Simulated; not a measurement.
**GeH₂ (singlet): inputs that go wrong at distance Ge1–H3 = 1.750 Å**

3 inputs are run for GeH₂ (singlet) as typed; the log has to tell whether the result can be used and what must change.

Program: an electronic-structure code, Gaussian basis. Level of theory: the settings change from run to run. These are calculated values, not measurements.

17 further runs of the same task are left out: 1 for a mislabelled method, 13 that didn't finish, 3 set aside as unsound or not needed.

## (1) The geometry

The geometry derives from a PBE0/def2-TZVP stationary point (not a proven minimum). One bond is set to the value named and the two fragments are kept rigid. No spin-orbit coupling is included. 

3 atoms, charge 0, spin multiplicity 1.

Atoms are counted from 1 here; the program's logs count them from 0.

Bond lengths: Ge1–H2 1.594 Å, Ge1–H3 1.750 Å. Angles: H2–Ge1–H3 90.6°.

As a file:

```
Ge    0.0000   -0.0317   -0.0015
H     0.0000    1.0891   -1.1350
H     0.0000    1.1987    1.2429
```

## (2) Try 1

The input, in.yaml:

```yaml
crystal:
  periodic: [false, false, false]
  atoms:
    - {symbol: Ge, position_ang: [0.000000, -0.031746, -0.001497]}
    - {symbol: H, position_ang: [0.000000, 1.089104, -1.134985]}
    - {symbol: H, position_ang: [0.000000, 1.198728, 1.242864]}
basis:
  gaussian: {orbitals: cc-pVDZ}
correlation: {method: fic_mrcisd_q, electrons: outside_noble_gas, active_space: {window: {electrons: 2, orbitals: 2}, states: [{multiplicity: 1, weights: [1, 0.5, 0.5, 0.5]}]}}
accuracy: high
```

Command:

```console
dft run in.yaml --threads 1 --pin off --events-out ev --progress --plain --max-ram 2393MiB
```

Standard output:

```text
Functional definition: HF
  name "HF"
  cite "Fock, Z. Phys. 61, 126 (1930) doi:10.1007/BF01340294"
  parent pbe
  exchange = exact_x
  correlation = 0
730 factors; integrals over basis functions are off by at most 4.4e-9 eV
mean field evaluation 1: about -56502.4484 eV, gradient 6.9e0 eV
mean field evaluation 2: about -56502.4552 eV, gradient 6.9e0 eV
mean field evaluation 4: about -56502.7458 eV, gradient 5.5e-1 eV
mean field evaluation 8: about -56502.7485 eV, gradient 2.3e-4 eV
mean field -56502.74845952 eV, -2076.4377069488 hartree, gradient 8.2e-9 eV, S^2 0.000000; 0 other end points of the search recorded, 0 dependent functions left out; unrestricted orbitals would lower it
reference -56502.74845952 eV, -2076.4377069488 hartree; 17, 17 occupied and 20, 20 virtual orbitals, 730 factors
Error: 4 states are sought, and the space of determinants holds 3 states of this symmetry and spin
```

It took 0.72 s on 1 thread of Intel Xeon Platinum 8488C, shared host.

Diagnosis: The run stopped with an error. It says: «4 states are sought, and the space of determinants holds 3 states of this symmetry and spin». Cure: ask for fewer states or enlarge the space.

## (3) Try 2

The input, in.yaml:

```yaml
crystal:
  periodic: [false, false, false]
  atoms:
    - {symbol: Ge, position_ang: [0.000000, -0.031746, -0.001497]}
    - {symbol: H, position_ang: [0.000000, 1.089104, -1.134985]}
    - {symbol: H, position_ang: [0.000000, 1.198728, 1.242864]}
basis:
  gaussian: {orbitals: cc-pVTZ}
magnetization: {spin_polarized: false}
correlation: {method: mp2, electrons: valence}
scf: {max_iter: 3}
```

Launched as before.

Standard output:

```text
Error: invalid value for `basis.gaussian`: such a run doesn't read scf.max_iter; remove what it names
```

Wall time 0.03 s (1 thread of Intel Xeon Platinum 8488C, shared host).

Diagnosis: The run was refused. The input holds a key that the program doesn't read here. Cure: remove it or spell it as the reference does.

## (4) Try 3

The input, in.yaml:

```yaml
crystal:
  periodic: [false, false, false]
  atoms:
    - {symbol: Ge, position_ang: [0.000000, -0.031746, -0.001497]}
    - {symbol: H, position_ang: [0.000000, 1.089104, -1.134985]}
    - {symbol: H, position_ang: [0.000000, 1.198728, 1.242864]}
basis:
  gaussian: {orbitals: def2-TZVPP}
magnetization: {spin_polarized: false}
correlation: {method: ccsdtq, electrons: all}
```

Launched as before.

Standard output:

```text
Functional definition: HF
  name "HF"
  cite "Fock, Z. Phys. 61, 126 (1930) doi:10.1007/BF01340294"
  parent pbe
  exchange = exact_x
  correlation = 0
898 factors; integrals over basis functions are off by at most 1.6e-7 eV
mean field evaluation 1: about -56503.2544 eV, gradient 8.0e0 eV
mean field evaluation 2: about -56503.2847 eV, gradient 8.0e0 eV
mean field evaluation 4: about -56503.6312 eV, gradient 1.8e0 eV
mean field evaluation 8: about -56503.6374 eV, gradient 7.1e-4 eV
mean field evaluation 16: about -56503.5958 eV, gradient 1.7e0 eV
mean field -56503.63736580 eV, -2076.4703736521 hartree, gradient 2.6e-6 eV, S^2 0.000000; 0 other end points of the search recorded, 0 dependent functions left out; unrestricted orbitals would lower it
reference -56503.63736580 eV, -2076.4703736521 hartree; 17, 17 occupied and 59, 59 virtual orbitals, 898 factors
Error: with its amplitudes the run needs 1136.93 GiB of memory by its plan, which may be too low or too high, and 2.33 GiB are given
refused for memory
```

Wall time 1 s (1 thread of Intel Xeon Platinum 8488C, shared host).

**Diagnosis.** The run was refused for memory. The method is too large for the memory allowed. To mend it, freeze cores, shrink the basis or take a lower level.

## (5) How the runs ended

| try | level | ended | cause | time |
| --- | --- | --- | --- | --- |
| 1 | MRCISD+Q(2,2)/cc-pVDZ | stopped by an error | 4 states are sought, and the space of determinants holds 3 states of this symmetry and spin | 0.72 s |
| 2 | MP2 on RHF/cc-pVTZ | refused | the input holds a key that the program doesn't read here | 0.03 s |
| 3 | CCSDTQ on RHF/def2-TZVPP | out of memory | the method is too large for the memory allowed | 1 s |

1 stopped by an error, 1 refused, 1 out of memory.
